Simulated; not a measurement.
# KI (Fm-3m): how far a G0W0 gap depends on its settings, part 2 of 2

unnamed code, plane waves. Earlier steps stand in the parts before.

## Step 4: From HSE06, 120 empty bands, 150 eV

input.yaml reads:

```yaml
crystal:
  lattice:
    - [0.0, 3.5445661619, 3.5445661619]
    - [3.5445661619, 0.0, 3.5445661619]
    - [3.5445661619, 3.5445661619, 0.0]
  atoms:
    - { symbol: K, position: [0.0, 0.0, 0.0] }
    - { symbol: I, position: [0.5, 0.5, 0.5] }
kpoints:
  mp_grid: { grid: [2, 2, 2] }
hamiltonian:
  xc: hse06
scf:
  occupations: { method: fixed }
gw:
  n_empty_bands: 120
  ecut_chi: 150
  qp_bands: [v1, c1]
  qp_kpoints: band_edges
  screening: { model: contour_deformation }
```

The run is started by

```
$ dft run input.yaml --threads 4 --pin off --max-ram 3686MiB --backend cpu --events-out ev --progress --plain --runs-dir out
```

The log of the run:

```text
Warning: RAYON_NUM_THREADS=4 ignored (pool sized by the plan → 4); use --threads N
exact exchange: scf.exx.singularity resolves to wigner_seitz, which cuts the screened interaction at the faces of the exchange supercell's Wigner-Seitz cell, so that each pair interacts once, at the shortest of its separations (the periodic images that this leaves out come, for a point-like exchange hole, to about 0.014 eV on a filled level). The cut falls within the interaction's reach, and what an exchange supercell this small leaves in the energy, the band gaps and, where it is computed, the pressure is not bounded here. The exchange supercell (the smallest cell that an SCF of this deck is solved on times the 2×2×2 mesh of the exchange sum) has its nearest image at L = 10.03 Å, 2.08 times the interaction's range 1/ω = 4.81 Å. A denser mesh of the exchange sum (kpoints.mp_grid; where a k-mesh is refused, the cell repeated along its short axes), shrinks what is left. The k-mesh (kpoints.mp_grid) can leave an error of its own, as it does under a semilocal functional: two runs of this structure under PBE, one on that k-mesh and one on a denser one or on the cell repeated (per cell), show about how large it is in the energy; in a metal the hybrid's can be larger than they show. Converge the k-mesh under the hybrid itself. See scf.exx.q_mesh
Engine: dft, aarch64-unknown-linux-gnu
Pseudopotentials: kind: paw
Pseudopotential: K, paw, valence charge 9, recommended cutoff 420 eV (normal), K.paw
Pseudopotential: I, paw, valence charge 17, recommended cutoff 420 eV (normal), I.paw
Functional definition: HSE06
  parameter a = 0.25
  parameter omega = 0.11/bohr
  exchange = pbe_x - a*pbe_x_sr(omega) + a*exact_x_sr(omega)
  correlation = pbe_c
davidson cushion auto → on  (no smearing: the cushion is to keep the highest requested band from converging to the state above it; pin scf.eigensolver.cushion to override)
Crystal: 2 atoms, lattice volume = 89.067 Å³
Basis set: ecut = 420 eV, 1807 PW (Γ)
Bands: 17, of which v1, the nominal top of the filled ones, is band 13 counted from 1 (12 counted from 0)
Symmetry: 48 space group operations
Space group: Fm-3m (ITA 225), of the structure as read, at distance tolerance 4.5e-5 Å
k-points: 3 of 8
Non-local potential: K, projectors of the file, l = 0: 3, l = 1: 2, l = 2: 2
Non-local potential: I, projectors of the file, l = 0: 2, l = 1: 2, l = 2: 2, l = 3: 2
PAW form: soft (Blöchl's): semilocal exchange-correlation on the pseudo side does not see the compensation charge
PAW frozen core: K, regenerated for the run's functional, and the local potential with it (the file was generated under x = pbe(κ = 0.804, μ = 0.2195149727645171), c = pbe(β = 0.06672455060314922))
PAW frozen core: I, regenerated for the run's functional, and the local potential with it (the file was generated under x = pbe(κ = 0.804, μ = 0.2195149727645171), c = pbe(β = 0.06672455060314922))
PAW one-centre angular grid: K, 110 points (default); XC on 64 Gauss nodes
PAW one-centre angular grid: I, 590 points (default); XC on 96 Gauss nodes
Initial density: superposition of atomic densities (neutral atoms: chi_scale 0, normalization atom), corrected by the library's trained network
Initial wavefunctions: pseudopotential atomic-orbital guess
Functional: x = pbe(κ = 0.804, μ = 0.2195149727645171), c = pbe(β = 0.06672455060314922), warm-up for x = pbe(κ = 0.804, μ = 0.2195149727645171) + 0.25 (exact − pbe) at short range (hse, ω = 0.20786987370883472 Å⁻¹), c = pbe(β = 0.06672455060314922); HSE06 as pw.x's `hse` composes it (authors' and Libxc's form: `xc: wpbeh`)
SCF iter   1: F=—  HF=-9053.547172 eV  |F-HF|=—  |Δ(HF+E_count)|=         —  Δρ=1.46e-3  dr2=5.50e-3  ethr=1.77e-3  ⟨swp⟩=14.3  Hψ=265  notcnv=0
preconditioner: auto → none  [insulator: Δε(μ)=3.935 eV  Ē_g=13.906 eV  n_scr=14 (ndim 8)  ℏωp=14.7 eV  f_vac=0.141]
iter 2 solved again at ethr=1.13e-6 eV; its pass at ethr=2.11e-5 eV (dr2=2.93e-4 eV) is discarded
SCF iter   2: F=-9053.546829 eV  HF=-9053.546636 eV  |F-HF|=1.93e-4  |Δ(HF+E_count)|=   5.36e-4  Δρ=4.76e-4  dr2=2.90e-4  ethr=1.13e-6  ⟨swp⟩=4.0  Hψ=302  notcnv=0  defer=2
SCF 1 stopped early in 2 iterations: F = -9053.546829 eV  dr2 = 2.90e-4
Initial density: handed on by an earlier stage of this run
Initial wavefunctions: those handed on with the density
Functional: x = pbe(κ = 0.804, μ = 0.2195149727645171) + 0.25 (exact − pbe) at short range (hse, ω = 0.20786987370883472 Å⁻¹), c = pbe(β = 0.06672455060314922); HSE06 as pw.x's `hse` composes it (authors' and Libxc's form: `xc: wpbeh`)
Exchange kernel: α = 0.2500, screened, ω = 0.2079 Å⁻¹, Wigner–Seitz truncation, v(0) = 859.4734 eV·Å³, q-mesh 2×2×2, nearest image of the exchange supercell L = 10.03 Å, pair-density grid 18×18×18, without the augmentation charges, whose exchange is taken in its separable form by FFT convolution over the k-point mesh (sized by the pseudopotential files, 30×30×30 at the most), smooth part of the exact exchange by density-matrix convolution
Frozen-core exchange: fock
SCF iter   1: F=—  HF=-9059.292810 eV  |F-HF|=—  |Δ(HF+E_count)|=         —  Δρ=1.80e-3  dr2=3.21e-3  ethr=1.12e-5  ⟨swp⟩=8.3  Hψ=241  notcnv=0
preconditioner: auto → none  [insulator: Δε(μ)=4.945 eV  Ē_g=15.532 eV  n_scr=14 (ndim 8)  ℏωp=14.7 eV  f_vac=0.151]
SCF iter   2: F=—  HF=-9059.292622 eV  |F-HF|=—  |Δ(HF+E_count)|=   1.89e-4  Δρ=8.44e-4  dr2=6.48e-4  ethr=1.12e-5  ⟨swp⟩=3.3  Hψ=130  notcnv=0
SCF iter   3: F=—  HF=-9059.294869 eV  |F-HF|=—  |Δ(HF+E_count)|=   2.25e-3  Δρ=2.52e-4  dr2=6.67e-5  ethr=1.91e-6  ⟨swp⟩=5.0  Hψ=170  notcnv=0
SCF iter   4: F=—  HF=-9059.294870 eV  |F-HF|=—  |Δ(HF+E_count)|=   1.64e-6  Δρ=5.46e-5  dr2=3.16e-6  ethr=2.38e-7  ⟨swp⟩=4.0  Hψ=144  notcnv=0
SCF iter   5: F=-9059.294897 eV  HF=-9059.294897 eV  |F-HF|=8.37e-8  |Δ(HF+E_count)|=   2.72e-5  Δρ=2.88e-5  dr2=4.52e-7  ethr=4.79e-9  ⟨swp⟩=6.3  Hψ=191  notcnv=0  defer=5
SCF 2 stopped early in 5 iterations: F = -9059.294897 eV  dr2 = 4.52e-7
hybrid outer 1: dexx = +2.373e-3 eV, tail = 7.39e-6 eV
Exchange kernel: α = 0.2500, screened, ω = 0.2079 Å⁻¹, Wigner–Seitz truncation, v(0) = 859.4734 eV·Å³, q-mesh 2×2×2, nearest image of the exchange supercell L = 10.03 Å, pair-density grid 18×18×18, without the augmentation charges, whose exchange is taken in its separable form by FFT convolution over the k-point mesh (sized by the pseudopotential files, 30×30×30 at the most), smooth part of the exact exchange by density-matrix convolution
Frozen-core exchange: fock
SCF iter   1: F=—  HF=-9059.294892 eV  |F-HF|=—  |Δ(HF+E_count)|=         —  Δρ=2.81e-5  dr2=4.24e-7  ethr=1.42e-7  ⟨swp⟩=3.3  Hψ=129  notcnv=0
preconditioner: auto → none  [insulator: Δε(μ)=4.960 eV  Ē_g=15.546 eV  n_scr=14 (ndim 8)  ℏωp=14.7 eV  f_vac=0.170]
SCF iter   2: F=-9059.294892 eV  HF=-9059.294892 eV  |F-HF|=1.04e-8  |Δ(HF+E_count)|=   1.50e-7  Δρ=1.12e-5  dr2=4.34e-8  ethr=1.51e-9  ⟨swp⟩=4.7  Hψ=159  notcnv=0
SCF 3 converged in 2 iterations: F = -9059.294892 eV  dr2 = 4.34e-8
hybrid outer 2: dexx = +6.466e-8 eV, tail = 9.63e-8 eV, Δε = 2.13e-3 eV (about 3.26e-4 eV left of the loop's levels)
NSCF: frozen V_eff on 3 k-points
Exchange-term sweep: 0 of 3 (spin, k) points
Exchange-term sweep: 1 of 3 (spin, k) points
Exchange-term sweep: 2 of 3 (spin, k) points
Exchange-term sweep: 3 of 3 (spin, k) points
G₀W₀ screening: q 1/3
G₀W₀ screening: q 2/3
G₀W₀ screening: q 3/3
G₀W₀ self-energy: k 1/3
G₀W₀ self-energy: k 2/3
G₀W₀ self-energy: k 3/3
NSCF: frozen V_eff on 1 k-points
NSCF: frozen V_eff on 1 k-points
hybrid SCF converged: 2 outer / 7 inner (+2 warm-up), last move |dexx| = 6.47e-8 eV, tail = 9.63e-8 eV
Stability not checked: this state was not tested for a lower state beside it, because the functional holds exact exchange (a hybrid, or Hartree-Fock), whose exchange loop this test does not read (fock_operator; see scf.lower_state_search)
Free energy (F): -9059.294892 eV
Frozen-core exchange: fock
Harris-Foulkes:  -9059.294892 eV  (|F-HF|=1.04e-8)
Internal energy: -9059.294892 eV  (E = F + TS)
E sigma→0 (E₀):  -9059.294892 eV
Fermi energy:    1.527416 eV
--- Per-component energies (eV) ---
  E_band       = -575.287219
  E_kinetic    = 443.529921
  E_local      = -2843.751553  (includes V_loc(G=0)·N_el)
  E_nonlocal   = -77.583814
  E_hartree    = 1349.050095
  E_xc         = -211.580646
  E_vxc        = -234.209124  (∫ρ·V_xc dr)
  E_exx        = -74.391159  (= α·E_x^exact, valence–valence)
  E_paw        = -5582.517473  (= ΣΔE_a)
  E_vpaw       = -412.585253  (= ΣTr[D̂ρ^β])
  E_aug_tail   = 0.000007  (compensation charges beyond the density's cutoff)
  E_ewald      = -2061.551622
  E_core_change = -0.498648  (= ΣΔE_core)
  E_smearing   = -0.000000  (= −TS)
  E_closure    = 0.000000  (closes the sum)
  Σ components = -9059.294892   (vs F -9059.294892, Δ=1.82e-12)
--- Band table (eV) ---
  k-point 0: bands = ["-43.3890", "-43.3890", "-43.3862", "-43.3862", "-43.3862", "-29.3822", "-11.5156", "-11.5156", "-11.5156", "-9.7841", "1.5274", "1.5274", "1.5274", "6.4868", "9.1451"]
  k-point 1: bands = ["-43.3890", "-43.3890", "-43.3863", "-43.3863", "-43.3862", "-29.3803", "-11.6614", "-11.5166", "-11.5166", "-9.4932", "0.1879", "1.1893", "1.1893", "8.0218", "10.3919"]
  k-point 2: bands = ["-43.3891", "-43.3889", "-43.3863", "-43.3863", "-43.3861", "-29.3796", "-11.5611", "-11.5341", "-11.5341", "-9.6284", "0.5021", "1.1480", "1.1480", "7.4689", "8.3219"]
  guard bands above this table: 2 of the run's 17 bands. The solve was not asked for them (output.publish_guard_bands: true or output.eigenvalues: true publishes all)
--- G₀W₀: contour deformation, 5 samples at zero and on the imaginary axis and 1 off it, 8 q-points, 120 empty bands' worth ---
  eigenvalues of the whole cell's RPA ε∞ on this k-mesh (on a slab, of 1 + 4πα/V) = 2.7273, 2.7273, 2.7273; static W/v taken at q = 0 is 0.366665
  bands read: the sum over 133 bands ends inside a degenerate multiplet in 1 slot, whose members it reads at an even weight; the widest, k=1: bands 133 to 134 (counted from 1) at 1/2 each
  gw.qp_kpoints: band_edges: 3 of 3 stored k-points solved, in 1 pass; an edge of the gap read off the rows below is read off those points alone
    ik  band        ε_KS         Σx   Σc(E_QP)       V_xc       Z   E_QP_lin       E_QP  E_QP is
     0    13      1.5274   -17.5674     1.7126   -14.8859  0.8186     0.5474     0.5585  root
     0    14      6.4868    -3.8827    -3.0836    -7.3693  0.8499     6.8915     6.8898  root
     1    13      1.1893   -17.0251     1.7190   -14.3030  0.8182     0.1741     0.1862  root
     1    14      8.0218    -3.3235    -2.9844    -6.6872  0.8475     8.4027     8.4011  root
     2    13      1.1480   -17.1089     1.7270   -14.3619  0.8182     0.1155     0.1281  root
     2    14      7.4689    -2.8604    -2.9146    -6.2718  0.8493     7.9682     7.9656  root
```

It took 23 s on 4 threads of Arm Neoverse N1, shared host; peak memory 0.48 GiB.

With 120 empty bands and 150 eV for the screening, the 2×2×2 mesh shows 4.96 eV for HSE06 and 6.33 eV for the quasiparticles (+1.37 eV). The renormalisation factors Z of the two edge bands lie between 0.82 and 0.85.

## Step 5: All runs side by side

This closing draws on all 2 parts.

| start | potentials | frequencies | empty bands | cutoff (eV) | mesh | Kohn-Sham gap (eV) | G0W0 gap (eV) |
| --- | --- | --- | --- | --- | --- | --- | --- |
| PBE | PAW | pole | 60 | 80 | 2×2×2 | 3.91 | 5.72 |
| HSE06 | PAW | full | 60 | 80 | 2×2×2 | 4.96 | 6.21 |
| HSE06 | PAW | full | 120 | 150 | 2×2×2 | 4.96 | 6.33 |

Gaps are those on each run's own mesh.

What this shows: Over the runs in the table the G0W0 gap on the mesh spans 5.72 to 6.33 eV, and the shift from the starting levels +1.25 to +1.81 eV; where more than one setting differs between two runs, no single one explains their difference. G0W0 here is at a finite number of bands, screening cutoff and k mesh, not at the basis limit. Spin-orbit coupling is left out.
